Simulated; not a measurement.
# Ta3Ru: from a guess to a relaxed structure, part 2 of 2

Aim: relax a trial structure of Ta3Ru and see where it ends.

DFT PBE, scalar-relativistic, plane waves, PAW.

## Step 4: Spin check on a coarse mesh

Contents of input.yaml:

```yaml
crystal:
  lattice:
    - [4.5864110249, 0.0, 0.0]
    - [0.0, 4.5864110249, 0.0]
    - [0.0, 0.0, 3.2235281833]
  atoms:
    - { symbol: Ta, position: [0.5, 0.5, 0.0] }
    - { symbol: Ta, position: [0.5, 0.0, 0.5] }
    - { symbol: Ta, position: [0.0, 0.5, 0.5] }
    - { symbol: Ru, position: [0.0, 0.0, 0.0], spin: 1.0 }
basis:
  ecutwfc: 420
kpoints:
  mp_grid: { grid: [4, 4, 6] }
hamiltonian:
  xc: pbe
scf:
  occupations: { method: gaussian, width: 0.1 }
  lower_state_search: "off"
output:
  forces: true
  stress: true
  eigenvalues: true
  populations: true
magnetization:
  spin_polarized: true
```

The run is started by

```console
dft run input.yaml --threads 1 --pin off --max-ram 2560MiB --backend cpu --events-out ev --progress --plain --runs-dir out
```

What it wrote, cut to the lines that bear on the results:

```text
[...]
SCF converged after 15 iterations
Magnetization: -0.0000 μB (27.5000 up, 27.5000 down)
Absolute magnetization: 0.0000 μB (∫|ρ↑−ρ↓|, with the PAW one-centre terms)
Spin contamination: 0.0000 ħ² per cell (⟨S²⟩ above its minimum at these occupations)
Per-site moments (μB) at R_I (Å): [(5.935040216406051e-7, 1.156220282409027), (-5.081685089013959e-7, 1.156220282409027), (-5.081685088650019e-7, 1.156220282409027), (5.927293150431356e-7, 1.156220282409027)]
Free energy (F): -35676.423973 eV
[...]
E sigma→0 (E₀):  -35676.419155 eV
Entropy (-TS):   -0.009637 eV (-2.409 meV/atom)
Fermi energy:    19.738691 eV
[...]
--- Forces (eV/Å), atoms counted from 1 ---
  atom   1  Ta    -0.00000000    -0.00000000     0.00000000
  atom   2  Ta     0.00000000    -0.00000000     0.00000000
  atom   3  Ta     0.00000000    -0.00000000     0.00000000
  atom   4  Ru     0.00000000     0.00000000     0.00000000
[...]
--- Stress (GPa, compression-positive) ---
       -0.244124       0.000000       0.000000
        0.000000      -0.244124       0.000000
        0.000000       0.000000       0.242045
  P = ⅓ Tr σ = -0.0821 GPa (-0.821 kbar)
--- Band table (eV; the first three rows and the last of 48) ---
[...]
--- Löwdin populations: 4 sites ---
  site symbol       q [e]    m [muB]
     0     Ta     13.0297     0.0000
     1     Ta     12.7730    -0.0000
     2     Ta     12.7730    -0.0000
     3     Ru     16.0286     0.0000
  spilling = 0.007193 (of n_electrons = 55.000000)
```

It took 21 s on 1 thread of AMD EPYC (Zen 3), shared host; peak memory 0.42 GiB.

Per atom:

```csv
atom,Löwdin electrons
Ta1,13.03
Ta2,12.77
Ta3,12.77
Ru4,16.03
```

The Löwdin counts miss 0.40 of the 55 electrons, which the atomic orbitals do not span, so they are no charges.

The same cell is solved with trial moments on Ru. The largest site moment that stays is 0.00 μB and the cell's total 0.00 μB. The workflow keeps spin only above 0.25 μB on a site, so the next run goes without spin.

## Step 5: Full relaxation

The end of the coarse run is made exact in the group found at a tolerance of 0.06 Å and reduced to its primitive cell.

Contents of input.yaml:

```yaml
crystal:
  lattice:
    - [4.5864110249, 0.0, 0.0]
    - [0.0, 4.5864110249, 0.0]
    - [0.0, 0.0, 3.2235281833]
  atoms:
    - { symbol: Ta, position: [0.5, 0.5, 0.0] }
    - { symbol: Ta, position: [0.5, 0.0, 0.5] }
    - { symbol: Ta, position: [0.0, 0.5, 0.5] }
    - { symbol: Ru, position: [0.0, 0.0, 0.0] }
basis:
  ecutwfc: 420
kpoints:
  mp_grid: { grid: [10, 10, 14] }
hamiltonian:
  xc: pbe
scf:
  occupations: { method: gaussian, width: 0.1 }
output:
  forces: true
  stress: true
  eigenvalues: true
  write_density: true
  write_potential: true
  elf: true
  volumetric_format: npy
relax:
  adjacent_minimum: "off"
  f_tol: 0.01
  max_steps: 80
  cell: { stress_tol: 0.05 }
```

The run is started by

```console
dft run input.yaml --threads 1 --pin off --max-ram 2560MiB --backend cpu --events-out ev --progress --plain --runs-dir out
```

What it wrote, cut to the lines that bear on the results:

```text
Warning: RAYON_NUM_THREADS=1 ignored (pool sized by the plan → 1); use --threads N
[...]
Pseudopotentials: kind: paw
Pseudopotential: Ta, paw, valence charge 13, recommended cutoff 420 eV (normal), Ta.paw
Pseudopotential: Ru, paw, valence charge 16, recommended cutoff 420 eV (normal), Ru.paw
Functional definition: PBE
[...]
Crystal: 4 atoms, lattice volume = 67.807 Å³
Basis set: ecut = 420 eV, 1347 PW (Γ), exchange–correlation on 64×64×48 points (8 copies of the dense FFT grid, shifted against one another)
Bands: 33, of which v1, the nominal top of the filled ones, is band 28 counted from 1 (27 counted from 0)
Symmetry: 16 space group operations
Space group: P4/mmm (ITA 123), of the structure as read, at distance tolerance 4.1e-5 Å
k-points: 168 of 1400
[...]
SCF iter   1: F=—  HF=-35676.457804 eV  |F-HF|=—  |Δ(HF+E_count)|=         —  Δρ=1.21e-2  dr2=2.46e-1  ethr=1.77e-3  ⟨swp⟩=4.5  Hψ=19114  notcnv=0
[...]
  atom   2  Ta     0.00000000     0.00000000     0.00000000
  atom   3  Ta     0.00000000    -0.00000000     0.00000000
  atom   4  Ru    -0.00000000    -0.00000000     0.00000000
[...]
--- Stress (GPa, compression-positive) ---
       -0.002289       0.000000       0.000000
        0.000000      -0.002289       0.000000
        0.000000       0.000000      -0.003067
  P = ⅓ Tr σ = -0.0025 GPa (-0.025 kbar)
--- Band table (eV; the first three rows and the last of 168) ---
[...]
--- Relaxed structure (3 steps of the walk, 2 accepted, 1 SCFs on fresh bases) ---
  F+E_penalty+E_count = -35676.43333045 eV   max|allowed force component| = 2.209e-29 eV/Å   (the final SCF, on the basis selected at the relaxed cell)
  cell:  # Å, volume = 67.7838 Å³
    - [4.582612757555671, 0.0, 0.0]
    - [0.0, 4.582612757555671, 0.0]
    - [0.0, 0.0, 3.2277457481840526]
  atoms:
    - { symbol: Ta, position: [0.5, 0.5, 0.0] }
    - { symbol: Ta, position: [0.5, 4.004677978463282e-41, 0.5] }
    - { symbol: Ta, position: [-2.4028067870779693e-40, 0.5, 0.5] }
    - { symbol: Ru, position: [-2.4028067870779693e-40, -1.2014033935389847e-40, 0.0] }
```

Run time: 2.4 min. Hardware: 1 thread of AMD EPYC (Zen 3), shared host; peak memory 0.59 GiB.

Relaxation path:

```csv
step,energy from step 1 (eV/cell),largest force component (eV/Å),pressure (GPa),volume (Å³)
1,0.0000,0.0000,-0.07,67.81
2,0.0007,0.0000,0.19,67.72
3,-0.0001,0.0000,0.00,67.78
4,-0.0001,0.0000,0.00,67.78
```

Step 1 is the start. Step 4 repeats the geometry before it on a plane-wave basis chosen anew for that cell, so its energy need not be comparable with the rows above. Step 2 was tried and not accepted.

|  | before | after | change |
| --- | --- | --- | --- |
| a (Å) | 4.586 | 4.583 | -0.1 % |
| b (Å) | 4.586 | 4.583 | -0.1 % |
| c (Å) | 3.224 | 3.228 | +0.1 % |
| volume (Å³/atom) | 16.95 | 16.95 | 0.0 % |
| shortest distance (Å) | 2.803 | 2.803 | 0.0 % |
| space group (0.01 Å) | P4/mmm | P4/mmm | same |

Forces and stress were held to the start's 16 operations: a distortion of lower symmetry was not tested.

Density in a lattice plane of the grid's cell (edges 4.58 and 3.23 Å, at 0.000 of the third edge), which holds Ta and Ru.

Ten even steps from ' ' (0.23 e/Å³) to '@' (10.09 e/Å³):
```
@@%%##==..                              ..==##%%
****==::..                              ..::==**
::::....                                  ....::
                    ..::::::..                  
                  ::----==----::                
                ..--====--====--..              
                ..--==------==--..              
                ..--====--====--..              
                  ::----==----::                
                    ..::::::..                  
::::....                                  ....::
****==::..                              ..::==**
@@%%##==..                              ..==##%%
@@@@%%++::                              ::++%%@@
```
Columns run along the first of these edges and rows up along the second, over one cell in 24 and 14 even steps from the bottom left corner. Atoms in the plane (fractional): Ta at (0.50, 0.50), Ru at (1.00, 0.00).

ELF in the same plane.

Ten even steps from '0' (0.05) to '9' (0.72):
```
469964345443234454346996
889853343221112234335898
666543332233433223334566
222333322578887522333322
112343225899999852234321
334443137984348973134443
445542148972027984124554
334443137984348973134443
112343225899999852234321
222333322578887522333322
666543332233433223334566
889853343221112234335898
469964345443234454346996
148974345554445554347984
```
Columns run along the first of these edges and rows up along the second, over one cell in 24 and 14 even steps from the bottom left corner. Atoms in the plane (fractional): Ta at (0.50, 0.50), Ru at (1.00, 0.00).

Both are smooth fields of the valence electrons: close to the nuclei they are not physical.

Maxima of ELF outside the ion cores: 0.55 between the atoms, 1.7 Å from Ta.

## Step 6: Outcome

This closing draws on all 2 parts. Changes of volume or cell count from the first structure of part 1.

| quantity | value |
| --- | --- |
| symmetry at the end (tolerance 0.05 Å) | space group P4/mmm (No. 123) |
| conventional cell | a = 4.583 Å, b = 4.583 Å, c = 3.228 Å, α = 90.00°, β = 90.00°, γ = 90.00° |
| volume | 16.95 Å³/atom |
| energy over the elements | -0.25 eV/atom |
| gap on the mesh | none (metal) |

In words: The space group P4/mmm (No. 123) is kept, and the volume per atom grows by 3.4 % from the first guess. It lies below the elements, which doesn't yet make it stable: competing phases were not computed in this session. No finished test with a distortion of lower symmetry is shown, so the end may be a saddle point. The runs treat Ta without spin-orbit coupling. Other magnetic orders were not searched.
